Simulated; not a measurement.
**C2H4BrFO: Born-Oppenheimer dynamics**

What does C2H4BrFO do in its first 100 fs at constant energy, with the temperature set to 700 K?

Computed with an electronic-structure code, Gaussian basis. Level: revPBE/6-31G* with D3(BJ) with three-body dispersion.

### 1 The geometry

The structure was relaxed beforehand with PBE0-D4 in a triple-zeta def2 set.

SMILES `CC(O)(F)Br`, 9 atoms, charge 0, spin multiplicity 1.

Atoms are counted from 1 here; the program's logs count them from 0.

Bond lengths: C1–C2 1.498 Å, C1–H6 1.088 Å, C1–H7 1.088 Å, C1–H8 1.092 Å, C2–O3 1.350 Å, C2–F4 1.363 Å, C2–Br5 1.998 Å, O3–H9 0.965 Å. Angles: C2–C1–H6 109.9°, C2–C1–H7 110.0°, C2–C1–H8 108.0°, H6–C1–H7 109.7°, H6–C1–H8 109.5°, H7–C1–H8 109.7°, C1–C2–O3 110.9°, C1–C2–F4 110.5°, C1–C2–Br5 110.1°, O3–C2–F4 110.3°, O3–C2–Br5 110.3°, F4–C2–Br5 104.7°, C2–O3–H9 109.3°.

### 2 The run

Input file in.yaml:

```yaml
crystal:
  periodic: [false, false, false]
  atoms:
    - {symbol: C, position_ang: [-0.945025, 0.222326, 0.400004]}
    - {symbol: C, position_ang: [0.329932, -0.175789, -0.277649]}
    - {symbol: O, position_ang: [1.322350, -0.337395, 0.622516]}
    - {symbol: F, position_ang: [0.151291, -1.320459, -0.994896]}
    - {symbol: Br, position_ang: [0.843186, 1.198227, -1.635000]}
    - {symbol: H, position_ang: [-0.805972, 1.165281, 0.924988]}
    - {symbol: H, position_ang: [-1.740222, 0.325041, -0.335095]}
    - {symbol: H, position_ang: [-1.205356, -0.559205, 1.117182]}
    - {symbol: H, position_ang: [2.138417, -0.564126, 0.160850]}
basis:
  gaussian: {orbitals: "6-31G*"}
hamiltonian: {xc: {name: revPBE}, dispersion: d3bjatm}
md: {timestep: 2 fs, n_steps: 50, ensemble: nve, temperature: 700, initial_velocities: maxwell_boltzmann, seed: 334}
```

Launch:

```console
$ dft run in.yaml --threads 4 --pin off --events-out ev --progress --plain --max-ram 10444MiB
```

The program printed:

```text
Functional definition: revPBE
  name "revPBE"
  cite "Zhang & Yang, Phys. Rev. Lett. 80, 890 (1998) doi:10.1103/PhysRevLett.80.890"
  cite "Perdew, Burke & Ernzerhof, Phys. Rev. Lett. 77, 3865 (1996) doi:10.1103/PhysRevLett.77.3865"
  parameter kappa = 1.245
  parameter beta = 0.06672455060314922
  exchange = pbe_x(kappa = kappa, mu = beta*pi^2/3)
  correlation = pbe_c(beta = beta)
1127 factors; their error is unknown
mean field evaluation 1: about -76926.8985 eV, gradient 5.8e1 eV
mean field evaluation 2: about -76914.0632 eV, gradient 9.7e1 eV
mean field evaluation 4: about -76933.1587 eV, gradient 4.5e0 eV
mean field evaluation 8: about -76933.1913 eV, gradient 1.6e-1 eV
mean field evaluation 16: about -76933.1289 eV, gradient 4.0e-4 eV
mean field -76933.12885140 eV, -2827.2403381413 hartree, gradient 4.0e-5 eV, S^2 0.000000; 0 other end points of the search recorded, 0 dependent functions left out
the calculation of the forces begins
reference -76933.12888046 eV, -2827.2403392092 hartree; 34, 34 occupied and 69, 69 virtual orbitals, 1127 factors
md step     0: t =     0.00 fs  T =   700.0 K  F+E_penalty+E_count = -76933.59793041 eV  E_kin = 0.633374 eV  conserved = -76932.96455641 eV  (29 SCF iters)
these checks for a lower state are left out or cut short: starts, cluster_reference, orbital_swaps, neighbouring_geometries, increment
1127 factors; their error is unknown
mean field -76932.76978554 eV, -2827.2271427145 hartree, gradient 2.6e-5 eV, S^2 0.000000; 0 other end points of the search recorded, 0 dependent functions left out
the calculation of the forces begins
reference -76932.76981466 eV, -2827.2271437844 hartree; 34, 34 occupied and 69, 69 virtual orbitals, 1127 factors
md step     1: t =     2.00 fs  T =   452.7 K  F+E_penalty+E_count = -76933.23787552 eV  E_kin = 0.409614 eV  conserved = -76932.82826158 eV  (30 SCF iters, 5 dispersion substeps)
these checks for a lower state are left out or cut short: starts, cluster_reference, orbital_swaps, neighbouring_geometries, increment
1127 factors; their error is unknown
mean field evaluation 32: about -76932.9760 eV, gradient 2.2e-5 eV
mean field -76932.97604767 eV, -2827.2347227076 hartree, gradient 2.3e-5 eV, S^2 0.000000; 0 other end points of the search recorded, 0 dependent functions left out
the calculation of the forces begins
reference -76932.97607693 eV, -2827.2347237830 hartree; 34, 34 occupied and 69, 69 virtual orbitals, 1127 factors
md step     2: t =     4.00 fs  T =   545.5 K  F+E_penalty+E_count = -76933.43900337 eV  E_kin = 0.493620 eV  conserved = -76932.94538342 eV  (30 SCF iters, 5 dispersion substeps)
[... from here on, the SCF cycles and remarks between the steps are left out ...]
md step     3: t =     6.00 fs  T =   363.7 K  F+E_penalty+E_count = -76933.21207625 eV  E_kin = 0.329101 eV  conserved = -76932.88297548 eV  (30 SCF iters, 5 dispersion substeps)
md step     4: t =     8.00 fs  T =   355.0 K  F+E_penalty+E_count = -76933.19817085 eV  E_kin = 0.321197 eV  conserved = -76932.87697403 eV  (30 SCF iters, 5 dispersion substeps)
md step     5: t =    10.00 fs  T =   578.1 K  F+E_penalty+E_count = -76933.47236659 eV  E_kin = 0.523033 eV  conserved = -76932.94933313 eV  (31 SCF iters, 5 dispersion substeps)
md step     6: t =    12.00 fs  T =   382.6 K  F+E_penalty+E_count = -76933.19282666 eV  E_kin = 0.346180 eV  conserved = -76932.84664682 eV  (31 SCF iters, 5 dispersion substeps)
md step     7: t =    14.00 fs  T =   434.5 K  F+E_penalty+E_count = -76933.33677701 eV  E_kin = 0.393103 eV  conserved = -76932.94367432 eV  (31 SCF iters, 5 dispersion substeps)
md step     8: t =    16.00 fs  T =   279.8 K  F+E_penalty+E_count = -76933.14274030 eV  E_kin = 0.253150 eV  conserved = -76932.88959022 eV  (32 SCF iters, 5 dispersion substeps)
md step     9: t =    18.00 fs  T =   180.1 K  F+E_penalty+E_count = -76933.03814037 eV  E_kin = 0.162914 eV  conserved = -76932.87522608 eV  (32 SCF iters, 5 dispersion substeps)
md step    10: t =    20.00 fs  T =   376.1 K  F+E_penalty+E_count = -76933.26724518 eV  E_kin = 0.340345 eV  conserved = -76932.92690031 eV  (31 SCF iters, 5 dispersion substeps)
md step    11: t =    22.00 fs  T =   324.2 K  F+E_penalty+E_count = -76933.18009129 eV  E_kin = 0.293363 eV  conserved = -76932.88672845 eV  (32 SCF iters, 5 dispersion substeps)
md step    12: t =    24.00 fs  T =   362.4 K  F+E_penalty+E_count = -76933.24071275 eV  E_kin = 0.327944 eV  conserved = -76932.91276825 eV  (32 SCF iters, 5 dispersion substeps)
md step    13: t =    26.00 fs  T =   353.7 K  F+E_penalty+E_count = -76933.24468823 eV  E_kin = 0.320046 eV  conserved = -76932.92464247 eV  (32 SCF iters, 5 dispersion substeps)
md step    14: t =    28.00 fs  T =   166.5 K  F+E_penalty+E_count = -76933.01747964 eV  E_kin = 0.150623 eV  conserved = -76932.86685621 eV  (32 SCF iters, 5 dispersion substeps)
md step    15: t =    30.00 fs  T =   378.1 K  F+E_penalty+E_count = -76933.26784011 eV  E_kin = 0.342092 eV  conserved = -76932.92574798 eV  (32 SCF iters, 5 dispersion substeps)
md step    16: t =    32.00 fs  T =   394.7 K  F+E_penalty+E_count = -76933.25884422 eV  E_kin = 0.357175 eV  conserved = -76932.90166963 eV  (32 SCF iters, 5 dispersion substeps)
md step    17: t =    34.00 fs  T =   453.8 K  F+E_penalty+E_count = -76933.32639184 eV  E_kin = 0.410586 eV  conserved = -76932.91580553 eV  (32 SCF iters, 5 dispersion substeps)
md step    18: t =    36.00 fs  T =   507.8 K  F+E_penalty+E_count = -76933.39293137 eV  E_kin = 0.459473 eV  conserved = -76932.93345819 eV  (52 SCF iters, 5 dispersion substeps)
md step    19: t =    38.00 fs  T =   304.3 K  F+E_penalty+E_count = -76933.15912980 eV  E_kin = 0.275356 eV  conserved = -76932.88377353 eV  (32 SCF iters, 5 dispersion substeps)
md step    20: t =    40.00 fs  T =   378.0 K  F+E_penalty+E_count = -76933.25194574 eV  E_kin = 0.341987 eV  conserved = -76932.90995912 eV  (32 SCF iters, 5 dispersion substeps)
md step    21: t =    42.00 fs  T =   446.1 K  F+E_penalty+E_count = -76933.33669596 eV  E_kin = 0.403611 eV  conserved = -76932.93308514 eV  (32 SCF iters, 5 dispersion substeps)
md step    22: t =    44.00 fs  T =   421.7 K  F+E_penalty+E_count = -76933.27087193 eV  E_kin = 0.381559 eV  conserved = -76932.88931273 eV  (32 SCF iters, 5 dispersion substeps)
md step    23: t =    46.00 fs  T =   572.7 K  F+E_penalty+E_count = -76933.46771057 eV  E_kin = 0.518232 eV  conserved = -76932.94947808 eV  (31 SCF iters, 5 dispersion substeps)
md step    24: t =    48.00 fs  T =   409.3 K  F+E_penalty+E_count = -76933.27473235 eV  E_kin = 0.370343 eV  conserved = -76932.90438891 eV  (31 SCF iters, 5 dispersion substeps)
md step    25: t =    50.00 fs  T =   336.8 K  F+E_penalty+E_count = -76933.20013860 eV  E_kin = 0.304778 eV  conserved = -76932.89536044 eV  (32 SCF iters, 5 dispersion substeps)
md step    26: t =    52.00 fs  T =   388.2 K  F+E_penalty+E_count = -76933.29454155 eV  E_kin = 0.351266 eV  conserved = -76932.94327569 eV  (32 SCF iters, 5 dispersion substeps)
md step    27: t =    54.00 fs  T =   246.9 K  F+E_penalty+E_count = -76933.10466856 eV  E_kin = 0.223393 eV  conserved = -76932.88127523 eV  (31 SCF iters, 5 dispersion substeps)
md step    28: t =    56.00 fs  T =   382.9 K  F+E_penalty+E_count = -76933.29148546 eV  E_kin = 0.346487 eV  conserved = -76932.94499877 eV  (32 SCF iters, 5 dispersion substeps)
md step    29: t =    58.00 fs  T =   287.7 K  F+E_penalty+E_count = -76933.15818388 eV  E_kin = 0.260311 eV  conserved = -76932.89787260 eV  (31 SCF iters, 5 dispersion substeps)
md step    30: t =    60.00 fs  T =   201.9 K  F+E_penalty+E_count = -76933.07739475 eV  E_kin = 0.182710 eV  conserved = -76932.89468454 eV  (32 SCF iters, 5 dispersion substeps)
md step    31: t =    62.00 fs  T =   285.5 K  F+E_penalty+E_count = -76933.18360742 eV  E_kin = 0.258295 eV  conserved = -76932.92531262 eV  (32 SCF iters, 5 dispersion substeps)
md step    32: t =    64.00 fs  T =   231.8 K  F+E_penalty+E_count = -76933.11943366 eV  E_kin = 0.209771 eV  conserved = -76932.90966308 eV  (32 SCF iters, 5 dispersion substeps)
md step    33: t =    66.00 fs  T =   269.9 K  F+E_penalty+E_count = -76933.12339937 eV  E_kin = 0.244255 eV  conserved = -76932.87914459 eV  (32 SCF iters, 5 dispersion substeps)
md step    34: t =    68.00 fs  T =   428.6 K  F+E_penalty+E_count = -76933.31645575 eV  E_kin = 0.387821 eV  conserved = -76932.92863512 eV  (31 SCF iters, 5 dispersion substeps)
md step    35: t =    70.00 fs  T =   327.7 K  F+E_penalty+E_count = -76933.16978041 eV  E_kin = 0.296545 eV  conserved = -76932.87323509 eV  (31 SCF iters, 5 dispersion substeps)
md step    36: t =    72.00 fs  T =   454.3 K  F+E_penalty+E_count = -76933.32430021 eV  E_kin = 0.411080 eV  conserved = -76932.91322050 eV  (32 SCF iters, 5 dispersion substeps)
md step    37: t =    74.00 fs  T =   486.5 K  F+E_penalty+E_count = -76933.34277652 eV  E_kin = 0.440226 eV  conserved = -76932.90255080 eV  (31 SCF iters, 5 dispersion substeps)
md step    38: t =    76.00 fs  T =   428.3 K  F+E_penalty+E_count = -76933.27066999 eV  E_kin = 0.387560 eV  conserved = -76932.88311043 eV  (31 SCF iters, 5 dispersion substeps)
md step    39: t =    78.00 fs  T =   519.6 K  F+E_penalty+E_count = -76933.40985662 eV  E_kin = 0.470132 eV  conserved = -76932.93972428 eV  (29 SCF iters, 5 dispersion substeps)
md step    40: t =    80.00 fs  T =   473.9 K  F+E_penalty+E_count = -76933.32656510 eV  E_kin = 0.428809 eV  conserved = -76932.89775589 eV  (31 SCF iters, 5 dispersion substeps)
md step    41: t =    82.00 fs  T =   501.8 K  F+E_penalty+E_count = -76933.36891911 eV  E_kin = 0.454016 eV  conserved = -76932.91490336 eV  (32 SCF iters, 5 dispersion substeps)
md step    42: t =    84.00 fs  T =   563.4 K  F+E_penalty+E_count = -76933.42873448 eV  E_kin = 0.509814 eV  conserved = -76932.91892037 eV  (31 SCF iters, 5 dispersion substeps)
md step    43: t =    86.00 fs  T =   435.8 K  F+E_penalty+E_count = -76933.30672726 eV  E_kin = 0.394345 eV  conserved = -76932.91238216 eV  (31 SCF iters, 5 dispersion substeps)
md step    44: t =    88.00 fs  T =   436.0 K  F+E_penalty+E_count = -76933.33189527 eV  E_kin = 0.394472 eV  conserved = -76932.93742332 eV  (32 SCF iters, 5 dispersion substeps)
md step    45: t =    90.00 fs  T =   455.8 K  F+E_penalty+E_count = -76933.33762074 eV  E_kin = 0.412377 eV  conserved = -76932.92524418 eV  (31 SCF iters, 5 dispersion substeps)
md step    46: t =    92.00 fs  T =   363.4 K  F+E_penalty+E_count = -76933.22515817 eV  E_kin = 0.328853 eV  conserved = -76932.89630498 eV  (31 SCF iters, 5 dispersion substeps)
md step    47: t =    94.00 fs  T =   459.1 K  F+E_penalty+E_count = -76933.34617716 eV  E_kin = 0.415435 eV  conserved = -76932.93074252 eV  (32 SCF iters, 5 dispersion substeps)
md step    48: t =    96.00 fs  T =   341.7 K  F+E_penalty+E_count = -76933.24626758 eV  E_kin = 0.309186 eV  conserved = -76932.93708142 eV  (31 SCF iters, 5 dispersion substeps)
md step    49: t =    98.00 fs  T =   252.3 K  F+E_penalty+E_count = -76933.12739377 eV  E_kin = 0.228322 eV  conserved = -76932.89907160 eV  (31 SCF iters, 5 dispersion substeps)
these checks for a lower state are left out or cut short: starts, cluster_reference, orbital_swaps, neighbouring_geometries, increment
1127 factors; their error is unknown
mean field -76932.74029790 eV, -2827.2260590634 hartree, gradient 8.5e-6 eV, S^2 0.000000; 0 other end points of the search recorded, 0 dependent functions left out
the calculation of the forces begins
reference -76932.74032722 eV, -2827.2260601411 hartree; 34, 34 occupied and 69, 69 virtual orbitals, 1127 factors
1127 factors; their error is unknown
mean field evaluation 416: about -76932.7403 eV, gradient 1.7e-3 eV
mean field -76932.74029790 eV, -2827.2260590634 hartree, gradient 8.7e-6 eV, S^2 0.000000; 1 other end points of the search recorded, 0 dependent functions left out
the calculation of the forces begins
reference -76932.74032722 eV, -2827.2260601411 hartree; 34, 34 occupied and 69, 69 virtual orbitals, 1127 factors
md step    50: t =   100.00 fs  T =   316.2 K  F+E_penalty+E_count = -76933.19295530 eV  E_kin = 0.286098 eV  conserved = -76932.90685721 eV  (50 SCF iters, 5 dispersion substeps)
Total energy: -76933.19298463 eV, -2827.2426949939 hartree
Atom 0 at    -0.944211     0.309541     0.460336 Å, force    -1.492116    -0.180764     1.570063 eV/Å
Atom 1 at     0.282715    -0.220664    -0.309460 Å, force     1.094243     0.196499     0.431608 eV/Å
Atom 2 at     1.287941    -0.326203     0.637464 Å, force    -2.014214     0.525254     1.014094 eV/Å
Atom 3 at     0.226805    -1.400241    -1.080443 Å, force    -0.739385     0.877112     0.919262 eV/Å
Atom 4 at     0.841221     1.205434    -1.630673 Å, force     0.000907     0.281019    -0.587528 eV/Å
Atom 5 at    -0.841231     1.391204     0.828284 Å, force     0.316034    -1.218599    -0.906858 eV/Å
Atom 6 at    -1.966518     0.216503    -0.011140 Å, force     1.111995     0.037252    -0.253810 eV/Å
Atom 7 at    -1.047395    -0.265409     1.443705 Å, force     0.307901     0.209277    -1.031078 eV/Å
Atom 8 at     2.073597    -0.725060     0.299361 Å, force     1.414635    -0.727049    -1.155753 eV/Å
Dipole moment:    -0.056120    -0.171631     0.340596 e Å
```

It took 35 s on 4 threads of Intel Xeon Platinum 8488C, shared host; peak memory 0.46 GiB.

### 3 The trajectory

Every 4 steps, with energies from the start:

| time (fs) | T (K) | potential (meV) | conserved (meV) | C1–H8 (Å) |
| --- | --- | --- | --- | --- |
| 0.0 | 700 | 0.0 | 0.00 | 1.092 |
| 8.0 | 355 | 399.8 | 87.58 | 1.171 |
| 16.0 | 280 | 455.2 | 74.97 | 1.126 |
| 24.0 | 362 | 357.2 | 51.79 | 1.046 |
| 32.0 | 395 | 339.1 | 62.89 | 1.089 |
| 40.0 | 378 | 346.0 | 54.60 | 1.178 |
| 48.0 | 409 | 323.2 | 60.17 | 1.160 |
| 56.0 | 383 | 306.4 | 19.56 | 1.041 |
| 64.0 | 232 | 478.5 | 54.89 | 1.062 |
| 72.0 | 454 | 273.6 | 51.34 | 1.218 |
| 80.0 | 474 | 271.4 | 66.80 | 1.188 |
| 88.0 | 436 | 266.0 | 27.13 | 1.036 |
| 96.0 | 342 | 351.7 | 27.48 | 1.042 |

Positions (Å) and forces (eV/Å) at 100.0 fs:

```xyz
9

C    -0.944    0.310    0.460   -1.492   -0.181    1.570
C     0.283   -0.221   -0.309    1.094    0.196    0.432
O     1.288   -0.326    0.637   -2.014    0.525    1.014
F     0.227   -1.400   -1.080   -0.739    0.877    0.919
Br    0.841    1.205   -1.631    0.001    0.281   -0.588
H    -0.841    1.391    0.828    0.316   -1.219   -0.907
H    -1.967    0.217   -0.011    1.112    0.037   -0.254
H    -1.047   -0.265    1.444    0.308    0.209   -1.031
H     2.074   -0.725    0.299    1.415   -0.727   -1.156
```

### 4 What came out

```
                              quantity                          value
                                length             50 steps of 2.0 fs
     temperature, first and last frame                     700, 316 K
              temperature, second half  mean 380 K, from 202 to 563 K
                swing of the potential                        580 meV
largest change of the conserved energy                     136.29 meV
                        range of C1–H8               1.008 to 1.227 Å
```

What this shows: The conserved energy moves by 136.29 meV, 23.5 % of the potential's swing: the step is long for the fastest motion. C1–H8 swings as far as any bond, by 0.22 Å; no bond breaks. A run of 100 fs gives no averages.
